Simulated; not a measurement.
# CH₄ClFGeS: one molecule under many settings

How do the results and run time of CH₄ClFGeS respond when the settings are drawn wide?

Program: an electronic-structure code, Gaussian basis. Level of theory: the settings change from run to run. These are calculated values, not measurements.

### Step 1. The geometry

The structure was relaxed beforehand with PBE0-D4 in a triple-zeta def2 set.

9 atoms, charge 0, spin multiplicity 1.

Atoms are counted from 1 here; the program's logs count them from 0.

Bond lengths: C1–S2 1.818 Å, C1–H6 1.089 Å, C1–H7 1.090 Å, C1–H8 1.090 Å, S2–Ge3 2.184 Å, Ge3–F4 1.726 Å, Ge3–Cl5 2.143 Å, Ge3–H9 1.532 Å. Angles: S2–C1–H6 111.0°, S2–C1–H7 111.7°, S2–C1–H8 105.7°, H6–C1–H7 110.5°, H6–C1–H8 109.1°, H7–C1–H8 108.7°, C1–S2–Ge3 98.5°, S2–Ge3–F4 105.7°, S2–Ge3–Cl5 111.0°, S2–Ge3–H9 117.1°, F4–Ge3–Cl5 107.1°, F4–Ge3–H9 107.9°, Cl5–Ge3–H9 107.5°.

### Step 2. B3LYP/6-31G*

Set apart from the defaults: finite nuclei, D3(BJ) dispersion, high accuracy.

Contents of in.yaml:

```yaml
crystal:
  periodic: [false, false, false]
  atoms:
    - {symbol: C, position_ang: [0.306079, 0.960691, 1.211038]}
    - {symbol: S, position_ang: [0.843793, -0.733997, 0.831750]}
    - {symbol: Ge, position_ang: [-0.088942, -0.935405, -1.133291]}
    - {symbol: F, position_ang: [0.118940, -2.588796, -1.582623]}
    - {symbol: Cl, position_ang: [-2.198047, -0.573852, -1.024302]}
    - {symbol: H, position_ang: [-0.780529, 1.028273, 1.238647]}
    - {symbol: H, position_ang: [0.714763, 1.681606, 0.503394]}
    - {symbol: H, position_ang: [0.701730, 1.181511, 2.201893]}
    - {symbol: H, position_ang: [0.470813, -0.066330, -2.263606]}
basis:
  gaussian: {orbitals: "6-31G*", nuclear_model: gaussian}
hamiltonian: {xc: {name: B3LYP}, dispersion: d3bj}
accuracy: high
output: {forces: true}
```

On the command line:

```console
$ dft run in.yaml --threads 4 --pin off --events-out ev --progress --plain --max-ram 10444MiB
```

The log of the run:

```text
Functional definition: B3LYP
  name "B3LYP"
  cite "Stephens, Devlin, Chabalowski & Frisch, J. Phys. Chem. 98, 11623 (1994) doi:10.1021/j100096a001"
  cite "Becke, Phys. Rev. A 38, 3098 (1988) doi:10.1103/PhysRevA.38.3098"
  cite "Lee, Yang & Parr, Phys. Rev. B 37, 785 (1988) doi:10.1103/PhysRevB.37.785"
  cite "Vosko, Wilk & Nusair, Can. J. Phys. 58, 1200 (1980) doi:10.1139/p80-159"
  parameter a0 = 0.2
  parameter ax = 0.72
  parameter ac = 0.81
  exchange = (1 - a0 - ax)*slater_x + ax*b88_x + a0*exact_x
  correlation = (1 - ac)*vwn_rpa_c + ac*lyp_c
2326 factors; integrals over basis functions are off by at most 7.6e-9 eV
mean field evaluation 1: about -83686.9577 eV, gradient 4.7e1 eV
mean field evaluation 2: about -83681.5046 eV, gradient 7.5e1 eV
mean field evaluation 4: about -83691.1579 eV, gradient 2.7e0 eV
mean field evaluation 8: about -83691.3082 eV, gradient 2.1e-1 eV
mean field evaluation 16: about -83691.3083 eV, gradient 6.6e-5 eV
mean field -83691.30828097 eV, -3075.5988513194 hartree, gradient 2.3e-8 eV, S^2 0.000000; 0 other end points of the search recorded, 0 dependent functions left out
the calculation of the forces begins
reference -83691.30832288 eV, -3075.5988528595 hartree; 42, 42 occupied and 69, 69 virtual orbitals, 2326 factors
Total energy: -83691.75738848 eV, -3075.6153557159 hartree
Atom 0 at     0.306079     0.960691     1.211038 Å, force    -0.088121     0.310846     0.109739 eV/Å
Atom 1 at     0.843793    -0.733997     0.831750 Å, force     0.323058    -0.437476     0.238365 eV/Å
Atom 2 at    -0.088942    -0.935405    -1.133291 Å, force     0.280498    -0.031312    -0.217416 eV/Å
Atom 3 at     0.118940    -2.588796    -1.582623 Å, force     0.046598    -0.304702    -0.101001 eV/Å
Atom 4 at    -2.198047    -0.573852    -1.024302 Å, force    -0.544810     0.127281     0.030984 eV/Å
Atom 5 at    -0.780529     1.028273     1.238647 Å, force    -0.092239     0.049314     0.008890 eV/Å
Atom 6 at     0.714763     1.681606     0.503394 Å, force     0.015298     0.102731    -0.051500 eV/Å
Atom 7 at     0.701730     1.181511     2.201893 Å, force     0.012255     0.069429     0.085365 eV/Å
Atom 8 at     0.470813    -0.066330    -2.263606 Å, force     0.047464     0.113890    -0.103426 eV/Å
Dipole moment:     0.209109     0.632999     0.119465 e Å
```

It took 5 s on 4 threads of Arm Neoverse V2, shared host; peak memory 0.54 GiB.

Largest force 0.594 eV/Å, dipole 3.25 D.

### Step 3. B2GP-PLYP/STO-3G

Set apart from the defaults: relativity set to none.

in.yaml: that of step 2 with these lines changed.

```diff
@@ -13,5 +13,3 @@
 basis:
-  gaussian: {orbitals: "6-31G*", nuclear_model: gaussian}
-hamiltonian: {xc: {name: B3LYP}, dispersion: d3bj}
-accuracy: high
-output: {forces: true}
+  gaussian: {orbitals: STO-3G}
+hamiltonian: {xc: {name: B2GP-PLYP}, pseudopotentials: {relativity: none}}
```

Launched as before.

The log of the run:

```text
Functional definition: B2GP-PLYP
  name "B2GP-PLYP"
  cite "Karton, Tarnopolsky, Lamère, Schatz & Martin, J. Phys. Chem. A 112, 12868 (2008) doi:10.1021/jp801805p"
  cite "Becke, Phys. Rev. A 38, 3098 (1988) doi:10.1103/PhysRevA.38.3098"
  cite "Lee, Yang & Parr, Phys. Rev. B 37, 785 (1988) doi:10.1103/PhysRevB.37.785"
  parameter a = 0.65
  parameter c = 0.36
  exchange = (1 - a)*b88_x + a*exact_x
  correlation = (1 - c)*lyp_c + c*(mp2_os + mp2_ss)
578 factors; integrals over basis functions are off by at most 3.0e-5 eV
mean field evaluation 1: about -82704.1922 eV, gradient 2.3e1 eV
mean field evaluation 2: about -82704.2355 eV, gradient 2.3e1 eV
mean field evaluation 4: about -82706.8971 eV, gradient 1.3e0 eV
mean field evaluation 8: about -82706.9083 eV, gradient 1.4e-2 eV
mean field -82706.90825524 eV, -3039.4228176243 hartree, gradient 4.4e-6 eV, S^2 0.000000; 0 other end points of the search recorded, 0 dependent functions left out
21 core orbitals not correlated: weight in the atoms' cores, before any rotation towards them, 1.000 or more for the frozen orbitals, at most 0.000 for the correlated occupied ones
reference -82706.90834318 eV, -3039.4228208558 hartree; 21, 21 occupied and 8, 8 virtual orbitals, 578 factors
second order -4.32187054 eV of doubles, -0.00000000 eV of singles
Total energy: -82708.46421657 eV, -3039.4799981484 hartree
```

It took 0.7 s on 4 threads of Arm Neoverse V2, shared host; peak memory 0.46 GiB.

### Step 4. PBE/x2c-TZVPPall

This run has high accuracy.

in.yaml: that of step 3 with these lines changed.

```diff
@@ -13,3 +13,5 @@
 basis:
-  gaussian: {orbitals: STO-3G}
-hamiltonian: {xc: {name: B2GP-PLYP}, pseudopotentials: {relativity: none}}
+  gaussian: {orbitals: x2c-TZVPPall}
+hamiltonian: {xc: {name: PBE}}
+accuracy: high
+output: {forces: true}
```

Same command.

The log of the run:

```text
Functional definition: PBE
  name "PBE"
  cite "Perdew, Burke & Ernzerhof, Phys. Rev. Lett. 77, 3865 (1996) doi:10.1103/PhysRevLett.77.3865"
  parent pbe
  parameter kappa = 0.804
  parameter beta = 0.06672455060314922
  exchange = pbe_x(kappa = kappa, mu = beta*pi^2/3)
  correlation = pbe_c(beta = beta)
4185 factors; integrals over basis functions are off by at most 3.6e-8 eV
mean field evaluation 1: about -84334.4910 eV, gradient 7.0e1 eV
mean field evaluation 2: about -84311.8805 eV, gradient 1.3e2 eV
mean field evaluation 4: about -84343.2837 eV, gradient 1.0e1 eV
mean field evaluation 8: about -84343.4754 eV, gradient 7.1e-1 eV
mean field evaluation 16: about -84343.4765 eV, gradient 2.2e-4 eV
mean field -84343.47649830 eV, -3099.5655912508 hartree, gradient 2.8e-8 eV, S^2 0.000000; 0 other end points of the search recorded, 0 dependent functions left out
the calculation of the forces begins
reference -84343.47650202 eV, -3099.5655913874 hartree; 42, 42 occupied and 208, 208 virtual orbitals, 4185 factors
Total energy: -84343.47650202 eV, -3099.5655913874 hartree
Relativity: scalar
Atom 0 at     0.306079     0.960691     1.211038 Å, force    -0.027328     0.064258    -0.014797 eV/Å
Atom 1 at     0.843793    -0.733997     0.831750 Å, force     0.249049    -0.253139     0.251041 eV/Å
Atom 2 at    -0.088942    -0.935405    -1.133291 Å, force     0.104582     0.557993     0.009942 eV/Å
Atom 3 at     0.118940    -2.588796    -1.582623 Å, force     0.107677    -0.728763    -0.211537 eV/Å
Atom 4 at    -2.198047    -0.573852    -1.024302 Å, force    -0.421511     0.073264    -0.004532 eV/Å
Atom 5 at    -0.780529     1.028273     1.238647 Å, force    -0.216395     0.024442     0.010321 eV/Å
Atom 6 at     0.714763     1.681606     0.503394 Å, force     0.077920     0.158637    -0.130610 eV/Å
Atom 7 at     0.701730     1.181511     2.201893 Å, force     0.084311     0.043058     0.203815 eV/Å
Atom 8 at     0.470813    -0.066330    -2.263606 Å, force     0.041695     0.060250    -0.113644 eV/Å
Dipole moment:     0.178209     0.607168     0.162399 e Å
```

Wall time 13 s (4 threads of Arm Neoverse V2, shared host); peak memory 1.5 GiB.

Largest force 0.766 eV/Å, dipole 3.14 D.

### Step 5. SVWN5/pcseg-2

This run has charge +1, multiplicity 2, a point charge of 0.50 e beside it, the search for lower states set to full.

in.yaml: that of step 4 with these lines changed.

```diff
@@ -13,5 +13,7 @@
 basis:
-  gaussian: {orbitals: x2c-TZVPPall}
-hamiltonian: {xc: {name: PBE}}
-accuracy: high
+  gaussian: {orbitals: pcseg-2, point_charges: [{charge: 0.50, position_ang: [4.111, 0.175, -0.094]}]}
+total_charge: 1
+magnetization: {spin_polarized: true, initial_magnetization: 1}
+hamiltonian: {xc: {name: SVWN5}}
+scf: {lower_state_search: full}
 output: {forces: true}
```

The command is unchanged.

The log of the run:

```text
Functional definition: SVWN5
  name "SVWN5"
  cite "Dirac, Proc. Camb. Phil. Soc. 26, 376 (1930) doi:10.1017/S0305004100016108"
  cite "Slater, Phys. Rev. 81, 385 (1951) doi:10.1103/PhysRev.81.385"
  cite "Vosko, Wilk & Nusair, Can. J. Phys. 58, 1200 (1980) doi:10.1139/p80-159"
  exchange = slater_x
  correlation = vwn5_c
1415 factors; their error is unknown
mean field evaluation 1: about -83482.0286 eV, gradient 6.8e1 eV
mean field evaluation 2: about -83329.9735 eV, gradient 1.8e2 eV
mean field evaluation 4: about -83494.6368 eV, gradient 2.8e1 eV
mean field evaluation 8: about -83496.7081 eV, gradient 2.0e1 eV
mean field evaluation 16: about -83500.8675 eV, gradient 6.1e-1 eV
mean field evaluation 32: about -83500.8348 eV, gradient 2.2e-6 eV
mean field evaluation 64: about -83499.3994 eV, gradient 4.3e0 eV
mean field evaluation 96: about -83479.0353 eV, gradient 5.6e1 eV
mean field evaluation 128: about -83493.2446 eV, gradient 4.7e1 eV
mean field evaluation 160: about -83500.8465 eV, gradient 2.0e0 eV
mean field -83500.83481194 eV, -3068.5990804400 hartree, gradient 2.2e-6 eV, S^2 0.751634; 13 other end points of the search recorded, 0 dependent functions left out
the calculation of the forces begins
reference -83500.83485442 eV, -3068.5990820014 hartree; 42, 41 occupied and 185, 186 virtual orbitals, 1415 factors
Total energy: -83500.83485442 eV, -3068.5990820014 hartree
Atom 0 at     0.306079     0.960691     1.211038 Å, force     0.729360    -1.080485     0.361061 eV/Å
Atom 1 at     0.843793    -0.733997     0.831750 Å, force    -0.303301     0.940038     1.132002 eV/Å
Atom 2 at    -0.088942    -0.935405    -1.133291 Å, force    -1.229803    -0.992199    -2.269489 eV/Å
Atom 3 at     0.118940    -2.588796    -1.582623 Å, force     0.052618     0.790196     0.534092 eV/Å
Atom 4 at    -2.198047    -0.573852    -1.024302 Å, force     0.535799    -0.124531     0.431766 eV/Å
Atom 5 at    -0.780529     1.028273     1.238647 Å, force    -0.586719    -0.023316    -0.160930 eV/Å
Atom 6 at     0.714763     1.681606     0.503394 Å, force     0.064182     0.280913    -0.549289 eV/Å
Atom 7 at     0.701730     1.181511     2.201893 Å, force     0.106046     0.044361     0.378738 eV/Å
Atom 8 at     0.470813    -0.066330    -2.263606 Å, force     0.261050     0.148204     0.180982 eV/Å
Dipole moment:     0.248672     1.005378     0.755237 e Å
```

Wall time 15 s (4 threads of Arm Neoverse V2, shared host); peak memory 0.75 GiB.

Largest force 2.765 eV/Å, ⟨S²⟩ 0.752.

### Step 6. PBE0/def2-mTZVP

Options: charge +1, multiplicity 2, coordinates scaled by 1.12, a grid of angular degree 11.

Contents of in.yaml:

```yaml
crystal:
  periodic: [false, false, false]
  atoms:
    - {symbol: C, position_ang: [0.342808, 1.075974, 1.356362]}
    - {symbol: S, position_ang: [0.945048, -0.822077, 0.931560]}
    - {symbol: Ge, position_ang: [-0.099615, -1.047654, -1.269286]}
    - {symbol: F, position_ang: [0.133213, -2.899451, -1.772537]}
    - {symbol: Cl, position_ang: [-2.461813, -0.642715, -1.147218]}
    - {symbol: H, position_ang: [-0.874192, 1.151666, 1.387284]}
    - {symbol: H, position_ang: [0.800534, 1.883399, 0.563802]}
    - {symbol: H, position_ang: [0.785938, 1.323292, 2.466120]}
    - {symbol: H, position_ang: [0.527310, -0.074290, -2.535238]}
basis:
  gaussian: {orbitals: def2-mTZVP, final_grid: {core_spheres: 5, valence_spheres: 4, degree: 11}}
total_charge: 1
magnetization: {spin_polarized: true, initial_magnetization: 1}
hamiltonian: {xc: {name: PBE0}}
output: {forces: true}
```

Launched as before.

The log of the run:

```text
Functional definition: PBE0
  name "PBE0"
  cite "Adamo & Barone, J. Chem. Phys. 110, 6158 (1999) doi:10.1063/1.478522"
  cite "Perdew, Burke & Ernzerhof, Phys. Rev. Lett. 77, 3865 (1996) doi:10.1103/PhysRevLett.77.3865"
  parent pbe
  parameter a = 0.25
  parameter kappa = 0.804
  parameter beta = 0.06672455060314922
  exchange = (1 - a)*pbe_x(kappa = kappa, mu = beta*pi^2/3) + a*exact_x
  correlation = pbe_c(beta = beta)
1182 factors; integrals over basis functions are off by at most 1.2e-3 eV
mean field evaluation 1: about -83657.2502 eV, gradient 5.5e1 eV
mean field evaluation 2: about -83480.0881 eV, gradient 1.7e2 eV
mean field evaluation 4: about -83667.9680 eV, gradient 1.4e1 eV
mean field evaluation 8: about -83668.9482 eV, gradient 4.9e-1 eV
mean field evaluation 16: about -83669.0006 eV, gradient 4.3e-3 eV
mean field evaluation 32: about -83668.7877 eV, gradient 1.4e0 eV
mean field -83669.00056940 eV, -3074.7790580400 hartree, gradient 2.5e-5 eV, S^2 0.756207; 2 other end points of the search recorded, 0 dependent functions left out
the calculation of the forces begins
reference -83669.00059111 eV, -3074.7790588379 hartree; 42, 41 occupied and 88, 89 virtual orbitals, 1182 factors
Total energy: -83669.00059111 eV, -3074.7790588379 hartree
Atom 0 at     0.342808     1.075974     1.356362 Å, force    -0.160255     1.234059     0.953512 eV/Å
Atom 1 at     0.945048    -0.822077     0.931560 Å, force    -1.400426     2.442209    -0.401936 eV/Å
Atom 2 at    -0.099615    -1.047654    -1.269286 Å, force    -1.632703    -2.135227    -2.597144 eV/Å
Atom 3 at     0.133213    -2.899451    -1.772537 Å, force    -0.406936     3.949259     1.412302 eV/Å
Atom 4 at    -2.461813    -0.642715    -1.147218 Å, force     3.169423    -0.516043     0.254054 eV/Å
Atom 5 at    -0.874192     1.151666     1.387284 Å, force     3.094775    -0.555140    -0.275192 eV/Å
Atom 6 at     0.800534     1.883399     0.563802 Å, force    -1.076449    -2.360428     1.763022 eV/Å
Atom 7 at     0.785938     1.323292     2.466120 Å, force    -1.053281    -0.910710    -2.926883 eV/Å
Atom 8 at     0.527310    -0.074290    -2.535238 Å, force    -0.534147    -1.147980     1.818265 eV/Å
Dipole moment:     0.875987     1.262155     1.008899 e Å
```

Run time: 2.9 s. Hardware: 4 threads of Arm Neoverse V2, shared host; peak memory 0.46 GiB.

Largest force 4.214 eV/Å, ⟨S²⟩ 0.756.

### Step 7. PBE/def2-mTZVP

This run has atoms shaken by 0.08 Å, D3(BJ) dispersion.

Contents of in.yaml:

```yaml
crystal:
  periodic: [false, false, false]
  atoms:
    - {symbol: C, position_ang: [0.432684, 1.067148, 1.253645]}
    - {symbol: S, position_ang: [0.908204, -0.764972, 0.729694]}
    - {symbol: Ge, position_ang: [0.044945, -1.044868, -1.068463]}
    - {symbol: F, position_ang: [0.122080, -2.500471, -1.590675]}
    - {symbol: Cl, position_ang: [-2.217273, -0.660749, -1.196431]}
    - {symbol: H, position_ang: [-0.866556, 1.143778, 1.266515]}
    - {symbol: H, position_ang: [0.683736, 1.769460, 0.564910]}
    - {symbol: H, position_ang: [0.740803, 1.103163, 2.168371]}
    - {symbol: H, position_ang: [0.565203, -0.075331, -2.455576]}
basis:
  gaussian: {orbitals: def2-mTZVP}
hamiltonian: {xc: {name: PBE}, dispersion: d3bj}
```

The command is unchanged.

The log of the run:

```text
Functional definition: PBE
  name "PBE"
  cite "Perdew, Burke & Ernzerhof, Phys. Rev. Lett. 77, 3865 (1996) doi:10.1103/PhysRevLett.77.3865"
  parent pbe
  parameter kappa = 0.804
  parameter beta = 0.06672455060314922
  exchange = pbe_x(kappa = kappa, mu = beta*pi^2/3)
  correlation = pbe_c(beta = beta)
1301 factors; their error is unknown
mean field evaluation 1: about -83665.4961 eV, gradient 7.1e1 eV
mean field evaluation 2: about -83645.1150 eV, gradient 1.2e2 eV
mean field evaluation 4: about -83674.7248 eV, gradient 9.9e0 eV
mean field evaluation 8: about -83674.9094 eV, gradient 2.1e-1 eV
mean field evaluation 16: about -83674.8532 eV, gradient 3.3e-4 eV
mean field -83674.85324615 eV, -3074.9941399435 hartree, gradient 2.8e-5 eV, S^2 0.000000; 0 other end points of the search recorded, 0 dependent functions left out
reference -83674.85328683 eV, -3074.9941414385 hartree; 42, 42 occupied and 88, 88 virtual orbitals, 1301 factors
Total energy: -83675.08802921 eV, -3075.0027680616 hartree
```

It took 1.1 s on 4 threads of Arm Neoverse V2, shared host; peak memory 0.46 GiB.

### Step 8. r2SCAN0/def2-SVP

Set apart from the defaults: D4 dispersion.

Contents of in.yaml:

```yaml
crystal:
  periodic: [false, false, false]
  atoms:
    - {symbol: C, position_ang: [0.306079, 0.960691, 1.211038]}
    - {symbol: S, position_ang: [0.843793, -0.733997, 0.831750]}
    - {symbol: Ge, position_ang: [-0.088942, -0.935405, -1.133291]}
    - {symbol: F, position_ang: [0.118940, -2.588796, -1.582623]}
    - {symbol: Cl, position_ang: [-2.198047, -0.573852, -1.024302]}
    - {symbol: H, position_ang: [-0.780529, 1.028273, 1.238647]}
    - {symbol: H, position_ang: [0.714763, 1.681606, 0.503394]}
    - {symbol: H, position_ang: [0.701730, 1.181511, 2.201893]}
    - {symbol: H, position_ang: [0.470813, -0.066330, -2.263606]}
basis:
  gaussian: {orbitals: def2-SVP}
hamiltonian: {xc: {name: r2SCAN0}, dispersion: d4}
output: {forces: true}
```

The command is unchanged.

The log of the run:

```text
Functional definition: r2SCAN0
  name "r2SCAN0"
  cite "Bursch, Neugebauer, Ehlert & Grimme, J. Chem. Phys. 156, 134105 (2022) doi:10.1063/5.0086040"
  cite "Furness, Kaplan, Ning, Perdew & Sun, J. Phys. Chem. Lett. 11, 8208 (2020) doi:10.1021/acs.jpclett.0c02405"
  cite "Furness, Kaplan, Ning, Perdew & Sun, J. Phys. Chem. Lett. 11, 9248 (2020) doi:10.1021/acs.jpclett.0c03077"
  parent r2scan
  parameter a = 0.25
  parameter k0 = 0.174
  parameter k1 = 0.065
  parameter a1 = 4.9479
  exchange = (1 - a)*r2scan_x(k0 = k0, k1 = k1, a1 = a1) + a*exact_x
  correlation = r2scan_c
1114 factors; integrals over basis functions are off by at most 1.3e-3 eV
mean field evaluation 1: about -83672.4346 eV, gradient 4.3e1 eV
mean field evaluation 2: about -83669.7651 eV, gradient 5.9e1 eV
mean field evaluation 4: about -83676.0953 eV, gradient 2.0e0 eV
mean field evaluation 8: about -83676.2083 eV, gradient 2.0e-1 eV
mean field evaluation 16: about -83676.2084 eV, gradient 5.4e-5 eV
mean field -83676.20839340 eV, -3075.0439406865 hartree, gradient 5.5e-5 eV, S^2 0.000000; 0 other end points of the search recorded, 0 dependent functions left out
the calculation of the forces begins
reference -83676.20840039 eV, -3075.0439409431 hartree; 42, 42 occupied and 74, 74 virtual orbitals, 1114 factors
Total energy: -83676.28000768 eV, -3075.0465724624 hartree
Atom 0 at     0.306079     0.960691     1.211038 Å, force     0.033894    -0.081597    -0.005481 eV/Å
Atom 1 at     0.843793    -0.733997     0.831750 Å, force    -0.006766    -0.089092    -0.067669 eV/Å
Atom 2 at    -0.088942    -0.935405    -1.133291 Å, force     0.120260    -0.092493    -0.146572 eV/Å
Atom 3 at     0.118940    -2.588796    -1.582623 Å, force    -0.019152     0.168344     0.038898 eV/Å
Atom 4 at    -2.198047    -0.573852    -1.024302 Å, force    -0.004175     0.014856     0.029228 eV/Å
Atom 5 at    -0.780529     1.028273     1.238647 Å, force    -0.167151     0.014902    -0.003246 eV/Å
Atom 6 at     0.714763     1.681606     0.503394 Å, force     0.055887     0.121651    -0.092642 eV/Å
Atom 7 at     0.701730     1.181511     2.201893 Å, force     0.042890     0.040497     0.120493 eV/Å
Atom 8 at     0.470813    -0.066330    -2.263606 Å, force    -0.055686    -0.097068     0.126990 eV/Å
Dipole moment:     0.174026     0.665425     0.126452 e Å
```

It took 3.1 s on 4 threads of Arm Neoverse V2, shared host; peak memory 0.46 GiB.

Largest force 0.211 eV/Å, dipole 3.36 D.

(Part 1 of 2 ends here.)
